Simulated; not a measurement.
# C2HCl2FHf: one molecule under many settings

How do the results and run time of C2HCl2FHf respond when the settings are drawn wide?

The runs use an electronic-structure code, Gaussian basis; the settings change from run to run.

### 1 The molecule

The structure was relaxed beforehand with PBE0-D4 in a triple-zeta def2 set. Hf takes a core potential in def2 sets; no spin-orbit term is included.

7 atoms, charge 0, spin multiplicity 1.

Atoms are counted from 1 here; the program's logs count them from 0.

Bond lengths: C1–C2 1.214 Å, C1–H7 1.068 Å, C2–Hf3 2.157 Å, Hf3–F4 1.883 Å, Hf3–Cl5 2.329 Å, Hf3–Cl6 2.329 Å. Angles: C2–C1–H7 180.0°, C1–C2–Hf3 179.6°, C2–Hf3–F4 107.8°, C2–Hf3–Cl5 108.7°, C2–Hf3–Cl6 108.7°, F4–Hf3–Cl5 110.0°, F4–Hf3–Cl6 110.0°, Cl5–Hf3–Cl6 111.5°.

### 2 wB97/x2c-TZVPPall

This run has charge -1, multiplicity 2, a grid of angular degree 23.

Input file in.yaml:

```yaml
crystal:
  periodic: [false, false, false]
  atoms:
    - {symbol: C, position_ang: [1.646477, -1.347927, 0.711875]}
    - {symbol: C, position_ang: [0.742841, -0.636256, 0.322339]}
    - {symbol: Hf, position_ang: [-0.869962, 0.615721, -0.372173]}
    - {symbol: F, position_ang: [-2.288068, -0.509835, -0.891405]}
    - {symbol: Cl, position_ang: [-0.124021, 1.852234, -2.198958]}
    - {symbol: Cl, position_ang: [-1.548595, 1.998973, 1.373851]}
    - {symbol: H, position_ang: [2.441338, -1.972900, 1.054472]}
basis:
  gaussian: {orbitals: x2c-TZVPPall, final_grid: {core_spheres: 8, valence_spheres: 7, degree: 23}}
total_charge: -1
magnetization: {spin_polarized: true, initial_magnetization: 1}
hamiltonian: {xc: {name: wB97}}
```

Run with:

```bash
$ dft run in.yaml --threads 4 --pin off --events-out ev --progress --plain --max-ram 10444MiB
```

What it wrote:

```text
Functional definition: wB97
  name "wB97"
  cite "Chai & Head-Gordon, J. Chem. Phys. 128, 084106 (2008) doi:10.1063/1.2834918"
  cite "Becke, J. Chem. Phys. 107, 8554 (1997) doi:10.1063/1.475007"
  parameter omega = 0.4/bohr
  parameter cx1 = 1.13116
  parameter cx2 = -2.74915
  parameter cx3 = 12.0900
  parameter cx4 = -5.71642
  parameter css1 = -2.55352
  parameter css2 = 11.8926
  parameter css3 = -26.9452
  parameter css4 = 17.0927
  parameter cos1 = 3.99051
  parameter cos2 = -17.0066
  parameter cos3 = 1.07292
  parameter cos4 = 8.88211
  # The coefficients of nought are those of the uniform gas.
  exchange = spin_sum(e_x_unif_sr(omega)*poly(b97_u_x, 1, cx1, cx2, cx3, cx4)) + exact_x_lr(omega)
  correlation = spin_sum(e_c_pw_same_spin*poly(b97_u_same, 1, css1, css2, css3, css4))
      + integral(e_c_pw_opposite_spin*poly(b97_u_opposite, 1, cos1, cos2, cos3, cos4))
1964 factors; their error is unknown
416 factors; integrals over basis functions are off by at most 2.1e-4 eV
mean field evaluation 1: about -440341.4643 eV, gradient 3.9e1 eV
mean field evaluation 2: about -440335.3263 eV, gradient 6.2e1 eV
mean field evaluation 4: about -440348.6633 eV, gradient 3.7e0 eV
mean field evaluation 8: about -440348.8135 eV, gradient 2.3e-1 eV
mean field evaluation 16: about -440348.7982 eV, gradient 1.1e-2 eV
mean field evaluation 32: about -440348.7982 eV, gradient 2.0e-4 eV
mean field -440348.79822439 eV, -16182.5198556106 hartree, gradient 1.5e-5 eV, S^2 0.762815; 6 other end points of the search recorded, 0 dependent functions left out
reference -440348.79820663 eV, -16182.5198549578 hartree; 65, 64 occupied and 223, 224 virtual orbitals, 1964 factors
Total energy: -440348.79820663 eV, -16182.5198549578 hartree
Relativity: scalar
```

Run time: 59 s. Hardware: 4 threads of Arm Neoverse N1, shared host; peak memory 1.9 GiB.

⟨S²⟩ 0.763.

### 3 r2SCAN0/x2c-TZVPPall

Options: multiplicity 3, atoms shaken by 0.15 Å, D3(BJ) with three-body dispersion, the search for lower states set to light.

Input file in.yaml:

```yaml
crystal:
  periodic: [false, false, false]
  atoms:
    - {symbol: C, position_ang: [1.596824, -1.271885, 0.998626]}
    - {symbol: C, position_ang: [0.498710, -0.712743, 0.389948]}
    - {symbol: Hf, position_ang: [-0.761992, 0.555801, -0.279597]}
    - {symbol: F, position_ang: [-2.049807, -0.535319, -0.703327]}
    - {symbol: Cl, position_ang: [-0.149945, 1.996568, -2.449371]}
    - {symbol: Cl, position_ang: [-1.404452, 2.097865, 1.421655]}
    - {symbol: H, position_ang: [2.060156, -1.919605, 1.149226]}
basis:
  gaussian: {orbitals: x2c-TZVPPall}
magnetization: {spin_polarized: true, initial_magnetization: 2}
hamiltonian: {xc: {name: r2SCAN0}, dispersion: d3bjatm}
scf: {lower_state_search: light}
output: {forces: true}
```

The command is unchanged.

What it wrote, shortened:

```text
Functional definition: r2SCAN0
  name "r2SCAN0"
  cite "Bursch, Neugebauer, Ehlert & Grimme, J. Chem. Phys. 156, 134105 (2022) doi:10.1063/5.0086040"
  cite "Furness, Kaplan, Ning, Perdew & Sun, J. Phys. Chem. Lett. 11, 8208 (2020) doi:10.1021/acs.jpclett.0c02405"
  cite "Furness, Kaplan, Ning, Perdew & Sun, J. Phys. Chem. Lett. 11, 9248 (2020) doi:10.1021/acs.jpclett.0c03077"
  parent r2scan
[...]
2152 factors; their error is unknown
[...]
mean field -440282.27049677 eV, -16180.0750067147 hartree, gradient 4.9e-7 eV, S^2 2.015890; 4 other end points of the search recorded, 0 dependent functions left out
[...]
reference -440282.27052167 eV, -16180.0750076299 hartree; 65, 63 occupied and 223, 225 virtual orbitals, 2152 factors
Total energy: -440282.34102829 eV, -16180.0775987001 hartree
Relativity: scalar
Atom 0 at     1.596824    -1.271885     0.998626 Å, force   -14.745451    18.973745    -4.429167 eV/Å
Atom 1 at     0.498710    -0.712743     0.389948 Å, force     5.916363    -4.106521     2.936227 eV/Å
Atom 2 at    -0.761992     0.555801    -0.279597 Å, force     0.370867     8.580382    -2.660257 eV/Å
Atom 3 at    -2.049807    -0.535319    -0.703327 Å, force    -4.056846    -3.083361    -1.109573 eV/Å
Atom 4 at    -0.149945     1.996568    -2.449371 Å, force    -0.441889    -1.549743     2.112553 eV/Å
Atom 5 at    -1.404452     2.097865     1.421655 Å, force     0.210029    -0.721971    -0.431540 eV/Å
Atom 6 at     2.060156    -1.919605     1.149226 Å, force    12.746926   -18.092531     3.581757 eV/Å
Dipole moment:     0.442641    -0.880010     0.528258 e Å
```

It took 4.8 min on 4 threads of Arm Neoverse N1, shared host; peak memory 3.2 GiB.

Largest force 24.435 eV/Å, dipole 5.37 D, ⟨S²⟩ 2.016.

### 4 r2SCANh/def2-SVP

Set apart from the defaults: multiplicity 3, atoms shaken by 0.15 Å, a grid of angular degree 11, D3(BJ) dispersion, relativity set to none.

Input file in.yaml:

```yaml
crystal:
  periodic: [false, false, false]
  atoms:
    - {symbol: C, position_ang: [1.671004, -1.296999, 0.595019]}
    - {symbol: C, position_ang: [0.520506, -0.768390, 0.326147]}
    - {symbol: Hf, position_ang: [-0.898611, 0.621609, -0.173484]}
    - {symbol: F, position_ang: [-2.151564, -0.773885, -1.074660]}
    - {symbol: Cl, position_ang: [-0.367609, 1.746709, -2.214737]}
    - {symbol: Cl, position_ang: [-1.632588, 1.727601, 1.375919]}
    - {symbol: H, position_ang: [2.250466, -2.168356, 1.072518]}
basis:
  gaussian: {orbitals: def2-SVP, final_grid: {core_spheres: 5, valence_spheres: 4, degree: 11}}
magnetization: {spin_polarized: true, initial_magnetization: 2}
hamiltonian: {xc: {name: r2SCANh}, dispersion: d3bj, pseudopotentials: {relativity: none}}
output: {forces: true}
```

Same command.

What it wrote, shortened:

```text
Warning: the engine holds no damping parameters fitted to this dispersion correction and functional, so the run takes those fitted to r2scanh beside the three-body term, which d3bj leaves out (hamiltonian.dispersion, under Limitations)
Functional definition: r2SCANh
  name "r2SCANh"
  cite "Bursch, Neugebauer, Ehlert & Grimme, J. Chem. Phys. 156, 134105 (2022) doi:10.1063/5.0086040"
  cite "Furness, Kaplan, Ning, Perdew & Sun, J. Phys. Chem. Lett. 11, 8208 (2020) doi:10.1021/acs.jpclett.0c02405"
  cite "Furness, Kaplan, Ning, Perdew & Sun, J. Phys. Chem. Lett. 11, 9248 (2020) doi:10.1021/acs.jpclett.0c03077"
  parent r2scan
[...]
1109 factors; integrals over basis functions are off by at most 8.8e-4 eV
[...]
mean field -31143.02614300 eV, -1144.4851012540 hartree, gradient 5.5e-7 eV, S^2 2.008093; 2 other end points of the search recorded, 0 dependent functions left out
[...]
reference -31143.02617654 eV, -1144.4851024865 hartree; 35, 33 occupied and 80, 82 virtual orbitals, 1109 factors
Total energy: -31143.09055272 eV, -1144.4874682674 hartree
Atom 0 at     1.671004    -1.296999     0.595019 Å, force     4.025907    -2.277463     1.144643 eV/Å
Atom 1 at     0.520506    -0.768390     0.326147 Å, force    -0.664579     0.334684     0.501145 eV/Å
Atom 2 at    -0.898611     0.621609    -0.173484 Å, force     0.150561    -6.987424   -11.170632 eV/Å
Atom 3 at    -2.151564    -0.773885    -1.074660 Å, force     1.155862     2.135310     1.616460 eV/Å
Atom 4 at    -0.367609     1.746709    -2.214737 Å, force     0.225309     0.178991     0.534384 eV/Å
Atom 5 at    -1.632588     1.727601     1.375919 Å, force    -3.560167     5.473786     7.995966 eV/Å
Atom 6 at     2.250466    -2.168356     1.072518 Å, force    -1.332892     1.142115    -0.621967 eV/Å
Dipole moment:     0.531041    -0.036156     0.825764 e Å
```

Run time: 17 s. Hardware: 4 threads of Arm Neoverse N1, shared host; peak memory 0.42 GiB.

Largest force 13.177 eV/Å, dipole 4.72 D, ⟨S²⟩ 2.008.

### 5 wPBEh/def2-mTZVP

Input file in.yaml:

```yaml
crystal:
  periodic: [false, false, false]
  atoms:
    - {symbol: C, position_ang: [1.646477, -1.347927, 0.711875]}
    - {symbol: C, position_ang: [0.742841, -0.636256, 0.322339]}
    - {symbol: Hf, position_ang: [-0.869962, 0.615721, -0.372173]}
    - {symbol: F, position_ang: [-2.288068, -0.509835, -0.891405]}
    - {symbol: Cl, position_ang: [-0.124021, 1.852234, -2.198958]}
    - {symbol: Cl, position_ang: [-1.548595, 1.998973, 1.373851]}
    - {symbol: H, position_ang: [2.441338, -1.972900, 1.054472]}
basis:
  gaussian: {orbitals: def2-mTZVP}
hamiltonian: {xc: {name: wPBEh}}
output: {forces: true}
```

Same command.

What it wrote, shortened:

```text
Functional definition: wPBEh
  name "wPBEh"
  cite "Heyd, Scuseria & Ernzerhof, J. Chem. Phys. 118, 8207 (2003) doi:10.1063/1.1564060"
  cite "Krukau, Vydrov, Izmaylov & Scuseria, J. Chem. Phys. 125, 224106 (2006) doi:10.1063/1.2404663"
  cite "Heyd & Scuseria, J. Chem. Phys. 120, 7274 (2004) doi:10.1063/1.1668634"
  cite "Ernzerhof & Perdew, J. Chem. Phys. 109, 3313 (1998) doi:10.1063/1.476928"
  cite "Perdew, Burke & Ernzerhof, Phys. Rev. Lett. 77, 3865 (1996) doi:10.1103/PhysRevLett.77.3865"
  parent pbe
[...]
1306 factors; integrals over basis functions are off by at most 8.3e-4 eV
99 factors; integrals over basis functions are off by at most 2.8e-7 eV
[...]
mean field -31153.88204810 eV, -1144.8840484080 hartree, gradient 3.6e-5 eV, S^2 0.000000; 0 other end points of the search recorded, 0 dependent functions left out
[...]
reference -31153.88209233 eV, -1144.8840500334 hartree; 34, 34 occupied and 106, 106 virtual orbitals, 1306 factors
Total energy: -31153.88209233 eV, -1144.8840500334 hartree
Atom 0 at     1.646477    -1.347927     0.711875 Å, force     0.089773    -0.066310     0.038501 eV/Å
Atom 1 at     0.742841    -0.636256     0.322339 Å, force    -0.079600     0.055421    -0.034031 eV/Å
Atom 2 at    -0.869962     0.615721    -0.372173 Å, force     0.112150    -0.144926     0.050649 eV/Å
Atom 3 at    -2.288068    -0.509835    -0.891405 Å, force    -0.115862    -0.088628    -0.042535 eV/Å
Atom 4 at    -0.124021     1.852234    -2.198958 Å, force     0.065751     0.113638    -0.170708 eV/Å
Atom 5 at    -1.548595     1.998973     1.373851 Å, force    -0.066379     0.127255     0.160584 eV/Å
Atom 6 at     2.441338    -1.972900     1.054472 Å, force    -0.005834     0.003551    -0.002459 eV/Å
Dipole moment:     0.290859    -0.222282     0.125106 e Å
```

Run time: 5.5 s. Hardware: 4 threads of Arm Neoverse N1, shared host; peak memory 0.38 GiB.

Largest force 0.215 eV/Å, dipole 1.86 D.

### 6 rPW86-PBE/def2-TZVP

Set apart from the defaults: D3(BJ) dispersion.

Edit in.yaml of step 5 so:

```diff
@@ -11,4 +11,4 @@
 basis:
-  gaussian: {orbitals: def2-mTZVP}
-hamiltonian: {xc: {name: wPBEh}}
+  gaussian: {orbitals: def2-TZVP}
+hamiltonian: {xc: {name: rPW86-PBE}, dispersion: d3bj}
 output: {forces: true}
```

The command is unchanged.

What it wrote, shortened:

```text
Functional definition: rPW86-PBE
  name "rPW86-PBE"
  cite "Murray, Lee & Langreth, J. Chem. Theory Comput. 5, 2754 (2009) doi:10.1021/ct900365q"
  cite "Perdew, Burke & Ernzerhof, Phys. Rev. Lett. 77, 3865 (1996) doi:10.1103/PhysRevLett.77.3865"
  parent pbe
[...]
1417 factors; their error is unknown
[...]
mean field -31200.18692636 eV, -1146.5857212976 hartree, gradient 2.6e-5 eV, S^2 0.000000; 0 other end points of the search recorded, 0 dependent functions left out
[...]
reference -31200.18704409 eV, -1146.5857256240 hartree; 34, 34 occupied and 179, 179 virtual orbitals, 1417 factors
Total energy: -31200.37783012 eV, -1146.5927368813 hartree
Atom 0 at     1.646477    -1.347927     0.711875 Å, force     0.639924    -0.506106     0.275928 eV/Å
Atom 1 at     0.742841    -0.636256     0.322339 Å, force    -0.516088     0.404083    -0.222392 eV/Å
Atom 2 at    -0.869962     0.615721    -0.372173 Å, force     0.411963     0.155144     0.157872 eV/Å
Atom 3 at    -2.288068    -0.509835    -0.891405 Å, force    -0.617378    -0.500149    -0.225609 eV/Å
Atom 4 at    -0.124021     1.852234    -2.198958 Å, force     0.147255     0.233077    -0.352063 eV/Å
Atom 5 at    -1.548595     1.998973     1.373851 Å, force    -0.128436     0.261483     0.339276 eV/Å
Atom 6 at     2.441338    -1.972900     1.054472 Å, force     0.062758    -0.047531     0.026987 eV/Å
Dipole moment:     0.245737    -0.189614     0.105773 e Å
```

Run time: 11 s. Hardware: 4 threads of Arm Neoverse N1, shared host; peak memory 0.36 GiB.

Largest force 0.861 eV/Å, dipole 1.58 D.

(Continued in part 2 of 2.)
